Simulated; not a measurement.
# SiNi3: magnetism under pressure and tension, part 3 of 3

At what volume does SiNi3 lose its moments? Methods of the runs shown: PAW.

DFT PBE; a database cell (COD). Earlier steps stand in the parts before.

### 18 Volume scaled by 1.06, start moments a quarter as large, PAW

The COD entry's cell or inner coordinates are ideal or old and differ from later refinements, so a difference from it is no clean test against experiment.

input.yaml reads:

```yaml
crystal:
  lattice:
    - [3.611468617, 0.0, 0.0]
    - [0.0, 3.611468617, 0.0]
    - [0.0, 0.0, 3.611468617]
  atoms:
    - { symbol: Si, position: [0.0, 0.0, 0.0] }
    - { symbol: Ni, position: [0.0, 0.5, 0.5], spin: 0.375 }
    - { symbol: Ni, position: [0.5, 0.0, 0.5], spin: 0.375 }
    - { symbol: Ni, position: [0.5, 0.5, 0.0], spin: 0.375 }
magnetization:
  spin_polarized: true
kpoints:
  mp_grid: { grid: [7, 7, 7] }
scf:
  occupations: { method: fermi_dirac, width: 0.05 }
hamiltonian:
  xc: pbe
  pseudopotentials: { kind: paw }
output:
  forces: true
  stress: true
  eigenvalues: true
```

Run with:

```sh
$ dft run input.yaml --threads 2 --pin off --max-ram 6144MiB --backend cpu --events-out ev --progress --plain --runs-dir out
```

Output, shortened:

```text
[...]
Pseudopotentials: kind: paw
Pseudopotential: Si, paw, valence charge 4, recommended cutoff 420 eV (normal)
Pseudopotential: Ni, paw, valence charge 18, recommended cutoff 420 eV (normal)
Functional definition: PBE
[...]
Crystal: 4 atoms, lattice volume = 47.103 Å³
Basis set: ecut = 420 eV, 925 PW (Γ), exchange–correlation on 50×50×50 points (8 copies of the dense FFT grid, shifted against one another)
Bands: 36, of which v1, the nominal top of the filled ones, is band 29 counted from 1 (28 counted from 0)
Symmetry: 48 space group operations
[...]
WARN: the starting moments were not kept: the SCF closed with an absolute magnetisation of 2.4e-7 μB, where they sum to 1.125 μB in size (3 sites). That is at most 0.1 of that sum. Measured as dr2_m measures the in/out step, that magnetisation stands 4.1e-14 eV from none, at or under the [...]
E sigma→0 (E₀):  -18156.596280 eV
Entropy (-TS):   -0.016076 eV (-4.019 meV/atom)
Fermi energy:    15.671964 eV
[...]
--- Forces (eV/Å), atoms counted from 1 ---
  atom   1  Si    -0.00000000     0.00000000     0.00000000
  atom   2  Ni     0.00000000     0.00000000     0.00000000
  atom   3  Ni     0.00000000    -0.00000000     0.00000000
  atom   4  Ni     0.00000000    -0.00000000    -0.00000000
[...]
--- Stress (GPa, compression-positive) ---
      -15.322367       0.000000      -0.000000
        0.000000     -15.322367       0.000000
       -0.000000       0.000000     -15.322367
  P = ⅓ Tr σ = -15.3224 GPa (-153.224 kbar)
--- Band table (eV; the first three rows and the last of 40) ---
[...]
```

Wall time 2 s (2 threads of Intel Xeon 6975P-C (Granite Rapids), shared host); peak memory 0.43 GiB.

Read from it: total moment 0.00 μB; site moments Si1 0.00, Ni2 0.00, Ni3 0.00, Ni4 0.00 μB; pressure -15.32 GPa; no gap.

### 19 Volume scaled by 1.12, PAW

input.yaml reads:

```yaml
crystal:
  lattice:
    - [3.6783628218, 0.0, 0.0]
    - [0.0, 3.6783628218, 0.0]
    - [0.0, 0.0, 3.6783628218]
  atoms:
    - { symbol: Si, position: [0.0, 0.0, 0.0] }
    - { symbol: Ni, position: [0.0, 0.5, 0.5], spin: 1.5 }
    - { symbol: Ni, position: [0.5, 0.0, 0.5], spin: 1.5 }
    - { symbol: Ni, position: [0.5, 0.5, 0.0], spin: 1.5 }
magnetization:
  spin_polarized: true
kpoints:
  mp_grid: { grid: [7, 7, 7] }
scf:
  occupations: { method: fermi_dirac, width: 0.05 }
hamiltonian:
  xc: pbe
  pseudopotentials: { kind: paw }
output:
  forces: true
  stress: true
  eigenvalues: true
  populations: true
```

Run with:

```sh
$ dft run input.yaml --threads 2 --pin off --max-ram 6144MiB --backend cpu --events-out ev --progress --plain --runs-dir out
```

Output, shortened:

```text
[...]
[... 4 set-up lines as earlier in the session ...]
[...]
Crystal: 4 atoms, lattice volume = 49.770 Å³
Basis set: ecut = 420 eV, 949 PW (Γ), exchange–correlation on 50×50×50 points (8 copies of the dense FFT grid, shifted against one another)
Bands: 38, of which v1, the nominal top of the filled ones, is band 29 counted from 1 (28 counted from 0)
[... 1 set-up line as earlier in the session ...]
[...]
WARN: the starting moments were not kept: the SCF closed with an absolute magnetisation of 4.2e-6 μB, where they sum to 4.5 μB in size (3 sites). That is at most 0.1 of that sum. Measured as dr2_m measures the in/out step, that magnetisation stands 1.0e-11 eV from none, at or under the [...]
  atom   3  Ni     0.00000000    -0.00000000    -0.00000000
  atom   4  Ni     0.00000000     0.00000000     0.00000000
[...]
--- Stress (GPa, compression-positive) ---
      -21.739157      -0.000000       0.000000
       -0.000000     -21.739157       0.000000
        0.000000       0.000000     -21.739157
  P = ⅓ Tr σ = -21.7392 GPa (-217.392 kbar)
--- Band table (eV; the first three rows and the last of 40) ---
[...]
--- Löwdin populations: 4 sites ---
  site symbol       q [e]    m [muB]
     0     Si      4.4548     0.0000
     1     Ni     17.6248    -0.0000
     2     Ni     17.6248    -0.0000
     3     Ni     17.6248    -0.0000
  spilling = 0.011565 (of n_electrons = 58.000000)
```

Wall time 2.3 s (2 threads of Intel Xeon 6975P-C (Granite Rapids), shared host); peak memory 0.45 GiB.

Read from it: total moment 0.00 μB; site moments Si1 0.00, Ni2 0.00, Ni3 0.00, Ni4 0.00 μB; pressure -21.74 GPa; no gap.

### 20 Volume scaled by 1.12, no spin polarisation, PAW

input.yaml reads:

```yaml
crystal:
  lattice:
    - [3.6783628218, 0.0, 0.0]
    - [0.0, 3.6783628218, 0.0]
    - [0.0, 0.0, 3.6783628218]
  atoms:
    - { symbol: Si, position: [0.0, 0.0, 0.0] }
    - { symbol: Ni, position: [0.0, 0.5, 0.5] }
    - { symbol: Ni, position: [0.5, 0.0, 0.5] }
    - { symbol: Ni, position: [0.5, 0.5, 0.0] }
kpoints:
  mp_grid: { grid: [7, 7, 7] }
scf:
  occupations: { method: fermi_dirac, width: 0.05 }
hamiltonian:
  xc: pbe
  pseudopotentials: { kind: paw }
output:
  forces: true
  stress: true
  eigenvalues: true
```

Run with:

```sh
$ dft run input.yaml --threads 2 --pin off --max-ram 6144MiB --backend cpu --events-out ev --progress --plain --runs-dir out
```

Output, shortened:

```text
[...]
[... 4 set-up lines as earlier in the session ...]
[...]
Crystal: 4 atoms, lattice volume = 49.770 Å³
Basis set: ecut = 420 eV, 949 PW (Γ), exchange–correlation on 50×50×50 points (8 copies of the dense FFT grid, shifted against one another)
[...]
  atom   1  Si    -0.00000000     0.00000000     0.00000000
  atom   2  Ni     0.00000000     0.00000000    -0.00000000
  atom   3  Ni     0.00000000    -0.00000000     0.00000000
  atom   4  Ni     0.00000000    -0.00000000     0.00000000
[...]
--- Stress (GPa, compression-positive) ---
      -21.739836       0.000000       0.000000
        0.000000     -21.739836       0.000000
       -0.000000       0.000000     -21.739836
  P = ⅓ Tr σ = -21.7398 GPa (-217.398 kbar)
--- Band table (eV; the first three rows and the last of 20) ---
[...]
```

Run time: 0.64 s. Hardware: 2 threads of Intel Xeon 6975P-C (Granite Rapids), shared host; peak memory 0.38 GiB.

In short: pressure -21.74 GPa; no gap.

### 21 Volume scaled by 1.2, PAW

input.yaml reads:

```yaml
crystal:
  lattice:
    - [3.763936652, 0.0, 0.0]
    - [0.0, 3.763936652, 0.0]
    - [0.0, 0.0, 3.763936652]
  atoms:
    - { symbol: Si, position: [0.0, 0.0, 0.0] }
    - { symbol: Ni, position: [0.0, 0.5, 0.5], spin: 1.5 }
    - { symbol: Ni, position: [0.5, 0.0, 0.5], spin: 1.5 }
    - { symbol: Ni, position: [0.5, 0.5, 0.0], spin: 1.5 }
magnetization:
  spin_polarized: true
kpoints:
  mp_grid: { grid: [7, 7, 7] }
scf:
  occupations: { method: fermi_dirac, width: 0.05 }
hamiltonian:
  xc: pbe
  pseudopotentials: { kind: paw }
output:
  forces: true
  stress: true
  eigenvalues: true
  populations: true
```

Run with:

```sh
$ dft run input.yaml --threads 2 --pin off --max-ram 6144MiB --backend cpu --events-out ev --progress --plain --runs-dir out
```

Output, shortened:

```text
[...]
[... 4 set-up lines as earlier in the session ...]
[...]
Crystal: 4 atoms, lattice volume = 53.325 Å³
Basis set: ecut = 420 eV, 1021 PW (Γ), exchange–correlation on 54×54×54 points (8 copies of the dense FFT grid, shifted against one another)
Bands: 38, of which v1, the nominal top of the filled ones, is band 29 counted from 1 (28 counted from 0)
[... 1 set-up line as earlier in the session ...]
[...]
WARN: the starting moments were not kept: the SCF closed with an absolute magnetisation of 1.4e-5 μB, where they sum to 4.5 μB in size (3 sites). That is at most 0.1 of that sum. Measured as dr2_m measures the in/out step, that magnetisation stands 1.3e-10 eV from none, at or under the [...]
  atom   3  Ni    -0.00000000    -0.00000000     0.00000000
  atom   4  Ni     0.00000000    -0.00000000     0.00000000
[...]
--- Stress (GPa, compression-positive) ---
      -27.193726       0.000000       0.000000
       -0.000000     -27.193726       0.000000
        0.000000       0.000000     -27.193726
  P = ⅓ Tr σ = -27.1937 GPa (-271.937 kbar)
--- Band table (eV; the first three rows and the last of 40) ---
[...]
--- Löwdin populations: 4 sites ---
  site symbol       q [e]    m [muB]
     0     Si      4.4756     0.0000
     1     Ni     17.6223    -0.0000
     2     Ni     17.6223    -0.0000
     3     Ni     17.6223    -0.0000
  spilling = 0.011338 (of n_electrons = 58.000000)
```

Run time: 2.6 s. Hardware: 2 threads of Intel Xeon 6975P-C (Granite Rapids), shared host; peak memory 0.46 GiB.

Result: total moment 0.00 μB; site moments Si1 0.00, Ni2 0.00, Ni3 0.00, Ni4 0.00 μB; pressure -27.19 GPa; no gap.

### 22 Volume scaled by 1.2, no spin polarisation, PAW

input.yaml reads:

```yaml
crystal:
  lattice:
    - [3.763936652, 0.0, 0.0]
    - [0.0, 3.763936652, 0.0]
    - [0.0, 0.0, 3.763936652]
  atoms:
    - { symbol: Si, position: [0.0, 0.0, 0.0] }
    - { symbol: Ni, position: [0.0, 0.5, 0.5] }
    - { symbol: Ni, position: [0.5, 0.0, 0.5] }
    - { symbol: Ni, position: [0.5, 0.5, 0.0] }
kpoints:
  mp_grid: { grid: [7, 7, 7] }
scf:
  occupations: { method: fermi_dirac, width: 0.05 }
hamiltonian:
  xc: pbe
  pseudopotentials: { kind: paw }
output:
  forces: true
  stress: true
  eigenvalues: true
  write_density: true
  write_potential: true
  elf: true
  volumetric_format: npy
```

Run with:

```sh
$ dft run input.yaml --threads 2 --pin off --max-ram 6144MiB --backend cpu --events-out ev --progress --plain --runs-dir out
```

Output, shortened:

```text
[...]
[... 4 set-up lines as earlier in the session ...]
[...]
Crystal: 4 atoms, lattice volume = 53.325 Å³
Basis set: ecut = 420 eV, 1021 PW (Γ), exchange–correlation on 54×54×54 points (8 copies of the dense FFT grid, shifted against one another)
[...]
  atom   1  Si    -0.00000000     0.00000000    -0.00000000
  atom   2  Ni     0.00000000    -0.00000000     0.00000000
  atom   3  Ni    -0.00000000    -0.00000000     0.00000000
  atom   4  Ni     0.00000000     0.00000000     0.00000000
[...]
--- Stress (GPa, compression-positive) ---
      -27.193860       0.000000       0.000000
       -0.000000     -27.193860       0.000000
        0.000000       0.000000     -27.193860
  P = ⅓ Tr σ = -27.1939 GPa (-271.939 kbar)
--- Band table (eV; the first three rows and the last of 20) ---
[...]
```

Wall time 0.84 s (2 threads of Intel Xeon 6975P-C (Granite Rapids), shared host); peak memory 0.41 GiB.

Result: pressure -27.19 GPa; no gap.

Density in a lattice plane of the grid's cell (edges 3.76 and 3.76 Å, at 0.000 of the third edge), which holds Si and Ni.

Ten even steps from '0' (0.04 e/Å³) to '9' (50.56 e/Å³):
```
000000000000000000000000
000000000000000000000000
000000000000000000000000
000000000000000000000000
000000000000000000000000
000000000000000000000000
000000000000100000000000
000000000013331000000000
000000000136763100000000
000000000148984100000000
000000000136763100000000
000000000013331000000000
000000000000100000000000
000000000000000000000000
000000000000000000000000
000000000000000000000000
000000000000000000000000
000000000000000000000000
000000000000000000000000
000000000000000000000000
```
Columns run along the first of these edges and rows up along the second, over one cell in 24 and 20 even steps from the bottom left corner. Atoms in the plane (fractional): Si at (0.00, 0.00), Ni at (0.50, 0.50).

ELF in the same plane.

Ten even steps from ' ' (0.15) to '@' (0.68):
```
++==--==**%%%%##++--..      ..--++##%%%%**==--==
----==**%%@@%%##++--..      ..--++##%%@@%%**==--
==++**%%@@@@%%**==::..      ..::==**%%@@@@%%**++
##%%%%@@@@%%##==::..          ..::==##%%@@@@%%%%
%%%%%%%%%%**==::..              ..::==**%%%%%%%%
######**++==::..    ..........    ..::==++**####
======----..      ..::------::..      ..----====
::::::::..      ..::==++++++==::..      ..::::::
    ..        ..::==**%%%%%%**==::..        ..  
              ..::==**@@@@@@**==::..            
    ..        ..::==**%%%%%%**==::..        ..  
::::::::..      ..::==++++++==::..      ..::::::
======----..      ..::------::..      ..----====
######**++==::..    ..........    ..::==++**####
%%%%%%%%%%**==::..              ..::==**%%%%%%%%
##%%%%@@@@%%##==::..          ..::==##%%@@@@%%%%
==++**%%@@@@%%**==::..      ..::==**%%@@@@%%**++
----==**%%@@%%##++--..      ..--++##%%@@%%**==--
++==--==**%%%%##++--..      ..--++##%%%%**==--==
@@**----++%%%%##++--..      ..--++##%%%%++----**
```
Columns run along the first of these edges and rows up along the second, over one cell in 24 and 20 even steps from the bottom left corner. Atoms in the plane (fractional): Si at (0.00, 0.00), Ni at (0.50, 0.50).

Both are smooth fields of the valence electrons: close to the nuclei they are not physical.

Outside the cores ELF peaks at 0.70 on the Si–Ni line, 0.9 Å from Si.

### 23 The series in one table

| method | volume × | start | largest site moment (μB) | total moment (μB) | pressure (GPa) | gain by magnetism (meV/atom) |
| --- | --- | --- | --- | --- | --- | --- |
| PAW | 0.7 | no spin | – | – | 149.2 | – |
| PAW | 0.7 | moments | 0.00 | 0.00 | 149.2 | 0.0 |
| PAW | 0.76 | no spin | – | – | 92.3 | – |
| PAW | 0.76 | moments | 0.00 | 0.00 | 92.3 | 0.0 |
| PAW | 0.76 | small moments | 0.00 | 0.00 | 92.3 | 0.0 |
| PAW | 0.82 | no spin | – | – | 53.3 | – |
| PAW | 0.82 | moments | 0.00 | 0.00 | 53.3 | 0.0 |
| PAW | 0.88 | no spin | – | – | 26.2 | – |
| PAW | 0.88 | moments | 0.00 | 0.00 | 26.2 | 0.0 |
| PAW | 0.88 | small moments | 0.00 | 0.00 | 26.2 | 0.0 |
| PAW | 0.94 | no spin | – | – | 7.2 | – |
| PAW | 0.94 | moments | 0.00 | 0.00 | 7.2 | 0.0 |
| PAW | 1 | no spin | – | – | -6.0 | – |
| PAW | 1 | moments | 0.00 | 0.00 | -6.0 | 0.0 |
| PAW | 1.06 | no spin | – | – | -15.3 | – |
| PAW | 1.06 | moments | 0.00 | 0.00 | -15.3 | 0.0 |
| PAW | 1.06 | small moments | 0.00 | 0.00 | -15.3 | 0.0 |
| PAW | 1.12 | no spin | – | – | -21.7 | – |
| PAW | 1.12 | moments | 0.00 | 0.00 | -21.7 | 0.0 |
| PAW | 1.2 | no spin | – | – | -27.2 | – |
| PAW | 1.2 | moments | 0.00 | 0.00 | -27.2 | 0.0 |

### 24 Outcome

What follows sums up all 3 parts.

| quantity | value |
| --- | --- |
| total moment at 0.7 (PAW) | 0.00 μB |
| total moment at 1 (PAW) | 0.00 μB |
| total moment at 1.2 (PAW) | 0.00 μB |

By PAW the cell keeps no net moment at any of these volumes.
